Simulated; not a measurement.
# LaNi2Ge2: properties at the relaxed cell

This session takes LaNi2Ge2 and sets out to relax it again with other functionals.

Method: DFT PBE, scalar-relativistic, plane waves, PAW.

1 further run of the same task is left out (set aside as unsound or not needed).

## (1) The starting structure

It takes space group I4/mmm (No. 139, tetragonal). The conventional cell has a = 4.208 Å, b = 4.208 Å, c = 9.966 Å, α = 90.00°, β = 90.00°, γ = 90.00°. La (site symmetry 4/mmm) has 8 Ni at 3.26 Å and 10 Ge at 3.27 to 3.64 Å as nearest neighbours. Ni (site symmetry -4m2) has 4 Ge at 2.40 Å as nearest neighbours. Ge (site symmetry 4mm) has 4 Ni at 2.40 Å and 1 Ge at 2.69 Å as nearest neighbours.

Structure file:

```xyz
5
Lattice="-2.1042 2.1042 4.9829 2.1042 -2.1042 4.9829 2.1042 2.1042 -4.9829" Properties=species:S:1:pos:R:3 pbc="T T T"
La    0.0000    0.0000    0.0000
Ni    2.1042    0.0000    2.4914
Ni    0.0000    2.1042    2.4914
Ge    0.0000    0.0000    6.3288
Ge    0.0000    0.0000    3.6370
```

It goes back to an entry of the Materials Project.

This cell was relaxed beforehand with the same method: volume 17.65 Å³/atom, gap on the mesh none (metal).

## (2) Relaxing with PBEsol

Contents of input.yaml:

```yaml
crystal:
  lattice:
    - [-2.1042279334, 2.1042279334, 4.9828927961]
    - [2.1042279334, -2.1042279334, 4.9828927961]
    - [2.1042279334, 2.1042279334, -4.9828927961]
  atoms:
    - { symbol: La, position: [0.0, 0.0, 0.0] }
    - { symbol: Ni, position: [0.25, 0.75, 0.5] }
    - { symbol: Ni, position: [0.75, 0.25, 0.5] }
    - { symbol: Ge, position: [0.6350542999, 0.6350542999, 0.0] }
    - { symbol: Ge, position: [0.3649457001, 0.3649457001, 0.0] }
basis:
  ecutwfc: 420
kpoints:
  mp_grid: { grid: [12, 12, 12] }
hamiltonian:
  xc: pbesol
scf:
  occupations: { method: gaussian, width: 0.1 }
output:
  forces: true
  stress: true
  eigenvalues: true
  write_density: true
  write_potential: true
  elf: true
  volumetric_format: npy
relax:
  adjacent_minimum: "off"
  f_tol: 0.005
  max_steps: 50
  cell: { stress_tol: 0.05 }
```

Launch:

```bash
dft run input.yaml --threads 2 --pin off --max-ram 5120MiB --backend cpu --events-out ev --progress --plain --runs-dir out
```

Output:

```text
Warning: RAYON_NUM_THREADS=2 ignored (pool sized by the plan → 2); use --threads N
Engine: dft, aarch64-unknown-linux-gnu
Pseudopotentials: kind: paw
Pseudopotential: La, paw, valence charge 11, recommended cutoff 420 eV (normal), La.paw
Pseudopotential: Ni, paw, valence charge 18, recommended cutoff 420 eV (normal), Ni.paw
Pseudopotential: Ge, paw, valence charge 14, recommended cutoff 420 eV (normal), Ge.paw
Functional definition: PBEsol
  exchange = pbesol_x
  correlation = pbesol_c
Crystal: 5 atoms, lattice volume = 88.253 Å³
Basis set: ecut = 420 eV, 1677 PW (Γ), exchange–correlation on 80×80×80 points (8 copies of the dense FFT grid, shifted against one another)
Bands: 45, of which v1, the nominal top of the filled ones, is band 38 counted from 1 (37 counted from 0)
Symmetry: 16 space group operations
Space group: I4/mmm (ITA 139), of the structure as read, at distance tolerance 4.5e-5 Å
k-points: 163 of 1728
Non-local potential: La, projectors of the file, l = 0: 3, l = 1: 2, l = 2: 2, l = 3: 3
Non-local potential: Ni, projectors of the file, l = 0: 3, l = 1: 2, l = 2: 3, l = 3: 1
Non-local potential: Ge, projectors of the file, l = 0: 2, l = 1: 2, l = 2: 3, l = 3: 1
PAW form: soft (Blöchl's): semilocal exchange-correlation on the pseudo side does not see the compensation charge
PAW frozen core: La, regenerated for the run's functional, and the local potential with it (the file was generated under x = pbe(κ = 0.804, μ = 0.2195149727645171), c = pbe(β = 0.06672455060314922))
PAW frozen core: Ni, regenerated for the run's functional, and the local potential with it (the file was generated under x = pbe(κ = 0.804, μ = 0.2195149727645171), c = pbe(β = 0.06672455060314922))
PAW frozen core: Ge, regenerated for the run's functional, and the local potential with it (the file was generated under x = pbe(κ = 0.804, μ = 0.2195149727645171), c = pbe(β = 0.06672455060314922))
PAW one-centre angular grid: La, 590 points (default); XC on 64 Gauss nodes
PAW one-centre angular grid: Ni, 590 points (default); XC on 64 Gauss nodes
PAW one-centre angular grid: Ge, 590 points (default); XC on 64 Gauss nodes
Initial density: superposition of atomic densities (neutral atoms: chi_scale 0, normalization atom), corrected by the library's trained network
Initial wavefunctions: pseudopotential atomic-orbital guess
Functional: x = pbesol(κ = 0.804, μ = 0.12345679012345678), c = pbesol(β = 0.046)
SCF iter   1: F=—  HF=-26281.819522 eV  |F-HF|=—  |Δ(HF+E_count)|=         —  Δρ=1.40e-2  dr2=1.10e-1  ethr=1.77e-3  ⟨swp⟩=5.9  Hψ=25067  notcnv=0
preconditioner: auto → Kerker (q_TF=auto, 2.655 Å⁻¹)  [metal: Δε(μ)=0.011 eV  Ē_g=13.661 eV  σ=0.100 eV  W_gap=0.06  n_scr=32 (ndim 8)  ℏωp=29.8 eV  f_vac=0.000  D(μ)=4.49/eV (n_scr^D=36)]
SCF iter   2: F=—  HF=-26281.806614 eV  |F-HF|=—  |Δ(HF+E_count)|=   1.29e-2  Δρ=2.29e-3  dr2=3.01e-3  ethr=1.46e-4  ⟨swp⟩=2.0  Hψ=15008  notcnv=0  defer=16
SCF iter   3: F=—  HF=-26281.806260 eV  |F-HF|=—  |Δ(HF+E_count)|=   3.55e-4  Δρ=9.49e-4  dr2=6.05e-4  ethr=4.01e-6  ⟨swp⟩=1.9  Hψ=7733  notcnv=0  defer=16
SCF iter   4: F=—  HF=-26281.806165 eV  |F-HF|=—  |Δ(HF+E_count)|=   9.50e-5  Δρ=2.52e-4  dr2=5.52e-5  ethr=8.06e-7  ⟨swp⟩=2.1  Hψ=11874  notcnv=0  defer=16
SCF iter   5: F=—  HF=-26281.806154 eV  |F-HF|=—  |Δ(HF+E_count)|=   1.07e-5  Δρ=1.62e-4  dr2=2.33e-5  ethr=7.35e-8  ⟨swp⟩=2.0  Hψ=12327  notcnv=0  defer=16
SCF iter   6: F=—  HF=-26281.806149 eV  |F-HF|=—  |Δ(HF+E_count)|=   5.58e-6  Δρ=6.70e-5  dr2=2.99e-6  ethr=3.10e-8  ⟨swp⟩=2.0  Hψ=11998  notcnv=0  defer=16
SCF iter   7: F=—  HF=-26281.806149 eV  |F-HF|=—  |Δ(HF+E_count)|=   1.35e-7  Δρ=1.10e-5  dr2=1.94e-7  ethr=3.99e-9  ⟨swp⟩=2.4  Hψ=11900  notcnv=0  defer=16
SCF iter   8: F=-26281.806149 eV  HF=-26281.806149 eV  |F-HF|=1.62e-8  |Δ(HF+E_count)|=   2.49e-8  Δρ=3.35e-6  dr2=1.90e-8  ethr=1.33e-10  ⟨swp⟩=13.4  Hψ=51261  notcnv=0
SCF 1 converged in 8 iterations: F = -26281.806149 eV  dr2 = 1.90e-8
relax step   1: F+E_penalty+E_count = -26281.80614861 eV  Δ(F+E_penalty+E_count) = +0.000e0 eV  max|allowed force component| = 1.679e-1 eV/Å  Δτ_max = 0.0000 Å  P = -4.998 GPa  Ω = 88.253 Å³  (8 SCF iters, dr2 threshold 1.00e-7 eV, accepted)
Crystal: 5 atoms, lattice volume = 83.865 Å³
Basis set: ecut = 420 eV, 1653 PW (Γ), exchange–correlation on 80×80×80 points (8 copies of the dense FFT grid, shifted against one another)
Initial density: handed on by an earlier stage of this run
Initial wavefunctions: those handed on with the density
iter 1 solved again at ethr=5.68e-5 eV; its pass at ethr=3.10e-3 eV (dr2=4.26e-2 eV) is discarded
SCF iter   1: F=—  HF=-26281.868059 eV  |F-HF|=—  |Δ(HF+E_count)|=         —  Δρ=7.46e-3  dr2=4.36e-2  ethr=5.68e-5  ⟨swp⟩=2.0  Hψ=35467  notcnv=0
preconditioner: auto → Kerker (q_TF=auto, 2.678 Å⁻¹)  [metal: Δε(μ)=0.005 eV  Ē_g=13.813 eV  σ=0.100 eV  W_gap=0.03  n_scr=32 (ndim 8)  ℏωp=30.6 eV  f_vac=0.000  D(μ)=4.38/eV (n_scr^D=36)]
SCF iter   2: F=—  HF=-26281.864029 eV  |F-HF|=—  |Δ(HF+E_count)|=   4.03e-3  Δρ=1.81e-3  dr2=4.30e-3  ethr=5.68e-5  ⟨swp⟩=2.0  Hψ=8800  notcnv=0
SCF iter   3: F=—  HF=-26281.863206 eV  |F-HF|=—  |Δ(HF+E_count)|=   8.23e-4  Δρ=7.37e-4  dr2=8.60e-4  ethr=5.74e-6  ⟨swp⟩=2.0  Hψ=12168  notcnv=0
SCF iter   4: F=—  HF=-26281.863061 eV  |F-HF|=—  |Δ(HF+E_count)|=   1.45e-4  Δρ=2.97e-4  dr2=6.63e-5  ethr=1.15e-6  ⟨swp⟩=2.0  Hψ=11542  notcnv=0
SCF iter   5: F=—  HF=-26281.863056 eV  |F-HF|=—  |Δ(HF+E_count)|=   5.18e-6  Δρ=1.20e-4  dr2=1.07e-5  ethr=8.84e-8  ⟨swp⟩=2.0  Hψ=11280  notcnv=0
SCF iter   6: F=—  HF=-26281.863048 eV  |F-HF|=—  |Δ(HF+E_count)|=   7.97e-6  Δρ=3.74e-5  dr2=1.27e-6  ethr=1.43e-8  ⟨swp⟩=2.0  Hψ=12362  notcnv=0
SCF iter   7: F=-26281.863048 eV  HF=-26281.863048 eV  |F-HF|=1.55e-7  |Δ(HF+E_count)|=   3.82e-7  Δρ=1.23e-5  dr2=2.07e-7  ethr=6.67e-10  ⟨swp⟩=12.3  Hψ=61779  notcnv=0
SCF 2 converged in 7 iterations: F = -26281.863048 eV  dr2 = 2.07e-7
  Residual-converged pass: ⟨swp⟩=1.0  Hψ=7995  notcnv=0  max |occ|·‖R‖ = 7.0e-9 eV (tolerance 1.0e-8 eV)  dr2=2.07e-7  dr2_onsite=8.27e-9  max |Δocc| = 2.2e-10
relax step   2: F+E_penalty+E_count = -26281.86304819 eV  Δ(F+E_penalty+E_count) = -5.690e-2 eV  max|allowed force component| = 2.089e-1 eV/Å  Δτ_max = 0.0242 Å  P = +0.496 GPa  Ω = 83.865 Å³  energy of the carried Pulay correction = +7.855e-4 eV  (7 SCF iters, dr2 threshold 5.00e-7 eV, accepted)
Crystal: 5 atoms, lattice volume = 84.510 Å³
Basis set: ecut = 420 eV, 1661 PW (Γ), exchange–correlation on 80×80×80 points (8 copies of the dense FFT grid, shifted against one another)
iter 1 solved again at ethr=3.39e-6 eV; its pass at ethr=3.10e-3 eV (dr2=2.54e-3 eV) is discarded
SCF iter   1: F=—  HF=-26281.867615 eV  |F-HF|=—  |Δ(HF+E_count)|=         —  Δρ=1.69e-3  dr2=2.56e-3  ethr=3.39e-6  ⟨swp⟩=2.0  Hψ=33287  notcnv=0
preconditioner: auto → Kerker (q_TF=auto, 2.675 Å⁻¹)  [metal: Δε(μ)=0.010 eV  Ē_g=13.874 eV  σ=0.100 eV  W_gap=0.06  n_scr=32 (ndim 8)  ℏωp=30.5 eV  f_vac=0.000  D(μ)=4.32/eV (n_scr^D=36)]
SCF iter   2: F=—  HF=-26281.867415 eV  |F-HF|=—  |Δ(HF+E_count)|=   2.00e-4  Δρ=5.98e-4  dr2=4.61e-4  ethr=3.39e-6  ⟨swp⟩=1.1  Hψ=7362  notcnv=0
SCF iter   3: F=—  HF=-26281.867356 eV  |F-HF|=—  |Δ(HF+E_count)|=   5.93e-5  Δρ=1.78e-4  dr2=6.71e-5  ethr=6.15e-7  ⟨swp⟩=2.0  Hψ=8220  notcnv=0
SCF iter   4: F=—  HF=-26281.867347 eV  |F-HF|=—  |Δ(HF+E_count)|=   8.82e-6  Δρ=6.65e-5  dr2=3.83e-6  ethr=8.94e-8  ⟨swp⟩=2.0  Hψ=12068  notcnv=0
SCF iter   5: F=—  HF=-26281.867346 eV  |F-HF|=—  |Δ(HF+E_count)|=   9.47e-7  Δρ=1.58e-5  dr2=3.01e-7  ethr=5.11e-9  ⟨swp⟩=2.0  Hψ=12425  notcnv=0
SCF iter   6: F=-26281.867346 eV  HF=-26281.867346 eV  |F-HF|=9.56e-8  |Δ(HF+E_count)|=   1.97e-7  Δρ=1.21e-5  dr2=1.44e-7  ethr=4.01e-10  ⟨swp⟩=11.2  Hψ=58493  notcnv=0
SCF 3 converged in 6 iterations: F = -26281.867346 eV  dr2 = 1.44e-7
  Residual-converged pass: ⟨swp⟩=1.0  Hψ=7991  notcnv=0  max |occ|·‖R‖ = 7.1e-9 eV (tolerance 1.0e-8 eV)  dr2=1.44e-7  dr2_onsite=5.98e-8  max |Δocc| = 5.8e-11
relax step   3: F+E_penalty+E_count = -26281.86734577 eV  Δ(F+E_penalty+E_count) = -4.298e-3 eV  max|allowed force component| = 9.342e-2 eV/Å  Δτ_max = 0.0134 Å  P = -0.263 GPa  Ω = 84.510 Å³  energy of the carried Pulay correction = +6.676e-4 eV  (6 SCF iters, dr2 threshold 5.00e-7 eV, accepted)
[... 12 lines left out ...]
relax step   4: F+E_penalty+E_count = -26281.86815641 eV  Δ(F+E_penalty+E_count) = -8.106e-4 eV  max|allowed force component| = 2.059e-2 eV/Å  Δτ_max = 0.0067 Å  P = -0.111 GPa  Ω = 84.486 Å³  energy of the carried Pulay correction = +6.718e-4 eV  (6 SCF iters, dr2 threshold 5.00e-7 eV, accepted)
[... 11 lines left out ...]
relax step   5: F+E_penalty+E_count = -26281.86823555 eV  Δ(F+E_penalty+E_count) = -7.914e-5 eV  max|allowed force component| = 2.284e-4 eV/Å  Δτ_max = 0.0016 Å  P = +0.001 GPa  Ω = 84.435 Å³  energy of the carried Pulay correction = +6.812e-4 eV  (6 SCF iters, dr2 threshold 5.53e-8 eV, accepted)
Initial wavefunctions: pseudopotential atomic-orbital guess (no wavefunctions were taken with the density)
iter 1 solved again at ethr=1.94e-7 eV; its pass at ethr=3.10e-3 eV (dr2=1.45e-4 eV) is discarded
SCF iter   1: F=—  HF=-26281.867490 eV  |F-HF|=—  |Δ(HF+E_count)|=         —  Δρ=3.91e-5  dr2=1.85e-7  ethr=1.94e-7  ⟨swp⟩=4.0  Hψ=46097  notcnv=0
preconditioner: auto → Kerker (q_TF=auto, 2.675 Å⁻¹)  [metal: Δε(μ)=0.002 eV  Ē_g=13.861 eV  σ=0.100 eV  W_gap=0.01  n_scr=32 (ndim 8)  ℏωp=30.5 eV  f_vac=0.000  D(μ)=4.36/eV (n_scr^D=36)]
SCF iter   2: F=—  HF=-26281.867492 eV  |F-HF|=—  |Δ(HF+E_count)|=   2.27e-6  Δρ=3.51e-5  dr2=6.54e-7  ethr=2.47e-10  ⟨swp⟩=3.0  Hψ=15135  notcnv=0
SCF iter   3: F=—  HF=-26281.867492 eV  |F-HF|=—  |Δ(HF+E_count)|=   4.27e-8  Δρ=1.28e-5  dr2=7.88e-8  ethr=2.47e-10  ⟨swp⟩=2.0  Hψ=10205  notcnv=0
SCF iter   4: F=—  HF=-26281.867492 eV  |F-HF|=—  |Δ(HF+E_count)|=   1.65e-8  Δρ=4.17e-6  dr2=1.08e-8  ethr=1.05e-10  ⟨swp⟩=2.0  Hψ=9493  notcnv=0
SCF iter   5: F=—  HF=-26281.867492 eV  |F-HF|=—  |Δ(HF+E_count)|=  1.96e-10  Δρ=1.13e-6  dr2=4.73e-10  ethr=1.44e-11  ⟨swp⟩=2.0  Hψ=12456  notcnv=0
SCF iter   6: F=—  HF=-26281.867492 eV  |F-HF|=—  |Δ(HF+E_count)|=   1.14e-9  Δρ=2.10e-7  dr2=3.96e-11  ethr=1.00e-12  ⟨swp⟩=6.2  Hψ=42995  notcnv=0
SCF iter   7: F=-26281.867492 eV  HF=-26281.867492 eV  |F-HF|=7.28e-12  |Δ(HF+E_count)|=  2.18e-11  Δρ=6.91e-8  dr2=3.70e-12  ethr=1.00e-12  ⟨swp⟩=5.9  Hψ=33172  notcnv=0
SCF 6 converged in 7 iterations: F = -26281.867492 eV  dr2 = 3.70e-12
relax step   6: F+E_penalty+E_count = -26281.86749215 eV  Δ(F+E_penalty+E_count) = +7.434e-4 eV  max|allowed force component| = 2.918e-4 eV/Å  Δτ_max = 0.0000 Å  P = +0.009 GPa  Ω = 84.435 Å³  stress off target by 2.86e-2 GPa  SCF on the basis re-selected at this cell (its energy is not comparable with the rows above)  (7 SCF iters)
basis re-selected at this cell: Δ(F+E_penalty+E_count) = +7.434e-4 eV, ΔP = +0.008 GPa vs the last step (what re-selecting the basis moved, of the pressure what is left beyond the Pulay correction that the steps carried, after the strain that the cell walked since its last selection, with what the two solves' SCF thresholds leave and, on support functions, any second-order correction that the steps lacked; it is no measure of the basis error at this ecutwfc). This SCF's stress stands 2.86e-2 GPa from its target on what of the cell is left free (relax.cell.stress_tol is 5.00e-2 GPa) and its largest allowed force component is 2.92e-4 eV/Å (relax.f_tol is 5.00e-3 eV/Å): within both
SCF converged after 7 iterations
Free energy (F): -26281.867492 eV
Harris-Foulkes:  -26281.867492 eV  (|F-HF|=7.28e-12)
Internal energy: -26281.845716 eV  (E = F + TS)
E sigma→0 (E₀):  -26281.856604 eV
Entropy (-TS):   -0.021776 eV (-4.355 meV/atom)
Fermi energy:    14.241022 eV
--- Per-component energies (eV) ---
  E_band       = -834.659091
  E_kinetic    = 989.486515
  E_local      = -13988.884999  (includes V_loc(G=0)·N_el)
  E_nonlocal   = 2216.706528
  E_hartree    = 6099.596510
  E_xc         = -460.635032
  E_vxc        = -499.870417  (∫ρ·V_xc dr)
  E_paw        = -12483.706841  (= ΣΔE_a)
  E_vpaw       = -1751.291616  (= ΣTr[D̂ρ^β])
  E_aug_tail   = 0.001752  (compensation charges beyond the density's cutoff)
  E_ewald      = -8656.810108
  E_core_change = 2.399960  (= ΣΔE_core)
  E_smearing   = -0.021776  (= −TS)
  E_closure    = -0.000000  (closes the sum)
  Σ components = -26281.867492   (vs F -26281.867492, Δ=0.00e0)
--- Forces (eV/Å), atoms counted from 1 ---
  atom   1  La     0.00000000    -0.00000000     0.00000000
  atom   2  Ni     0.00000000    -0.00000000     0.00000000
  atom   3  Ni    -0.00000000    -0.00000000     0.00000000
  atom   4  Ge     0.00000000     0.00000000    -0.00029175
  atom   5  Ge     0.00000000     0.00000000     0.00029175
  max |Σ_I F_I| component: 6.25e-17 eV/Å
--- Stress (GPa, compression-positive) ---
       -0.000531       0.000000       0.000000
        0.000000      -0.000531      -0.000000
        0.000000       0.000000       0.028580
  P = ⅓ Tr σ = 0.0092 GPa (0.092 kbar)
--- Band table (eV; the first three rows and the last of 163) ---
  k-point 0: bands = ["-88.4916", "-88.4894", "-49.0600", "-49.0570", "-49.0510", "-49.0510", "-49.0343", "-49.0343", "-17.7672", "-9.8374", "-9.7873", "-9.7873", "-9.7442", "-9.7442", "-9.7280", "-9.7260", "-9.7132", "-9.7131", "-9.6968", "-1.6198", "-1.4357", "-1.4357", "3.2544", "6.9445", "9.0514", "11.3633", "11.3633", "11.6535", "11.9947", "11.9947", "12.3732", "12.6320", "12.9159", "12.9159", "12.9752", "13.0191", "13.4762", "13.8038", "15.6936", "15.6936", "16.2007", "16.9010", "17.0276", "17.0404", "17.0404"]
  k-point 1: bands = ["-88.4915", "-88.4894", "-49.0599", "-49.0571", "-49.0511", "-49.0498", "-49.0355", "-49.0342", "-17.7639", "-9.8375", "-9.7879", "-9.7875", "-9.7446", "-9.7439", "-9.7277", "-9.7254", "-9.7131", "-9.7127", "-9.6972", "-1.6131", "-1.4842", "-1.4587", "3.4064", "6.8890", "9.1669", "11.1472", "11.3958", "11.6381", "11.7275", "11.8969", "12.6005", "12.6220", "12.8293", "12.9242", "12.9527", "13.0063", "13.6030", "13.7993", "15.1876", "15.8743", "16.4157", "16.9014", "17.0254", "17.0269", "17.0277"]
  k-point 2: bands = ["-88.4913", "-88.4896", "-49.0596", "-49.0573", "-49.0514", "-49.0465", "-49.0389", "-49.0339", "-17.7550", "-9.8378", "-9.7897", "-9.7882", "-9.7456", "-9.7429", "-9.7268", "-9.7238", "-9.7128", "-9.7116", "-9.6983", "-1.5955", "-1.5949", "-1.5210", "3.7983", "6.7679", "9.3865", "10.7646", "10.8927", "11.4924", "11.8321", "11.8390", "12.6087", "12.7367", "12.7377", "12.7947", "12.9366", "13.2097", "13.7116", "13.8270", "14.5351", "16.2626", "16.7481", "16.8948", "16.9838", "16.9838", "16.9945"]
  k-point 162: bands = ["-88.4916", "-88.4893", "-49.0601", "-49.0569", "-49.0510", "-49.0510", "-49.0342", "-49.0342", "-17.7648", "-9.8418", "-9.7953", "-9.7953", "-9.7358", "-9.7358", "-9.7329", "-9.7211", "-9.7067", "-9.7064", "-9.7035", "-1.7998", "-1.4407", "-1.4407", "4.7086", "4.8930", "10.2178", "11.1689", "11.1689", "11.6762", "11.8715", "11.8715", "11.8987", "11.9014", "12.9747", "13.4761", "13.4822", "13.4822", "14.6391", "15.3313", "16.3049", "16.4549", "16.6840", "16.6840", "16.9391", "17.1815", "17.1815"]
--- Relaxed structure (5 steps of the walk, 5 accepted, 1 SCFs on fresh bases) ---
  F+E_penalty+E_count = -26281.86749215 eV   max|allowed force component| = 2.918e-4 eV/Å   (the final SCF, on the basis selected at the relaxed cell)
  cell:  # Å, volume = 84.4349 Å³
    - [-2.0750863169000073, 2.0750863169000073, 4.902185805552397]
    - [2.0750863169000073, -2.0750863169000073, 4.902185805552397]
    - [2.0750863169000073, 2.0750863169000073, -4.902185805552397]
  atoms:
    - { symbol: La, position: [2.088814927747838e-19, 2.0888149277478385e-19, 5.477299691730424e-35] }
    - { symbol: Ni, position: [0.24999999999999997, 0.75, 0.5] }
    - { symbol: Ni, position: [0.75, 0.24999999999999997, 0.5] }
    - { symbol: Ge, position: [0.6347931668022695, 0.6347931668022695, 2.3310701037912773e-35] }
    - { symbol: Ge, position: [0.3652068331977303, 0.3652068331977303, 2.1165544500681536e-35] }
```

It took 2.2 min on 2 threads of Arm Neoverse V2, shared host; peak memory 0.78 GiB.

The steps of the relaxation:

```
step  energy from step 1 (eV/cell)  largest force component (eV/Å)  pressure (GPa)  volume (Å³)
   1                        0.0000                          0.1679           -5.00        88.25
   2                       -0.0569                          0.2089            0.50        83.87
   3                       -0.0612                          0.0934           -0.26        84.51
   4                       -0.0620                          0.0206           -0.11        84.49
   5                       -0.0621                          0.0002            0.00        84.43
   6                       -0.0613                          0.0003            0.01        84.43
```

Step 1 is the start. Step 6 repeats the geometry before it on a plane-wave basis chosen anew for that cell, so its energy need not be comparable with the rows above.

Lengths and angles in the start's conventional setting:

|  | before | after | change |
| --- | --- | --- | --- |
| a (Å) | 4.208 | 4.150 | -1.4 % |
| b (Å) | 4.208 | 4.150 | -1.4 % |
| c (Å) | 9.966 | 9.804 | -1.6 % |
| volume (Å³/atom) | 17.65 | 16.89 | -4.3 % |
| shortest distance (Å) | 2.396 | 2.363 | -1.4 % |
| space group (0.01 Å) | I4/mmm | I4/mmm | same |

Forces and stress were held to the start's 16 operations: a distortion of lower symmetry was not tested.

The maps below are laid out on this run's own conventional cell (a, b, c = 4.150, 4.150, 9.804 Å).

Density in a lattice plane of the grid's cell (edges 4.15 and 9.80 Å, at 0.000 of the third edge), which holds La and Ni and Ge.

Ten even steps from ' ' (0.07 e/Å³) to '@' (54.12 e/Å³):
```
                    
                    
                    
          ..        
        ::@@::      
          ..        
##..              ..
::                  
                    
                    
                    
::                  
##..              ..
          ..        
        ::@@::      
          ..        
                    
                    
                    
                    
```
Columns run along the first of these edges and rows up along the second, over one cell in 10 and 20 even steps from the bottom left corner. Atoms in the plane (fractional): La at (0.00, 0.00), Ni at (0.50, 0.25), Ni at (0.50, 0.75), Ge at (0.00, 0.63), Ge at (0.00, 0.37).

ELF in the same plane.

Values, 12 rows by 6 columns:
```
0.84 0.66 0.15 0.33 0.15 0.66
0.07 0.14 0.20 0.22 0.20 0.14
0.35 0.37 0.25 0.70 0.25 0.37
0.03 0.35 0.28 0.22 0.28 0.35
0.12 0.38 0.49 0.33 0.49 0.38
0.58 0.49 0.22 0.11 0.22 0.49
0.12 0.38 0.49 0.33 0.49 0.38
0.03 0.35 0.28 0.22 0.28 0.35
0.35 0.37 0.25 0.70 0.25 0.37
0.07 0.14 0.20 0.22 0.20 0.14
0.84 0.66 0.15 0.33 0.15 0.66
0.02 0.79 0.20 0.11 0.20 0.79
```
Columns run along the first of these edges and rows up along the second, over one cell in 6 and 12 even steps from the bottom left corner. Atoms in the plane (fractional): La at (0.00, 0.00), Ni at (0.50, 0.25), Ni at (0.50, 0.75), Ge at (0.00, 0.63), Ge at (0.00, 0.37).

Both are smooth fields of the valence electrons: close to the nuclei they are not physical.

Maxima of ELF outside the ion cores: 0.58 on the Ge–Ge line, 1.3 Å from Ge; 0.54 beside Ge, off the lines to its neighbours, 1.4 Å from Ge.

(Continued in part 2 of 4.)
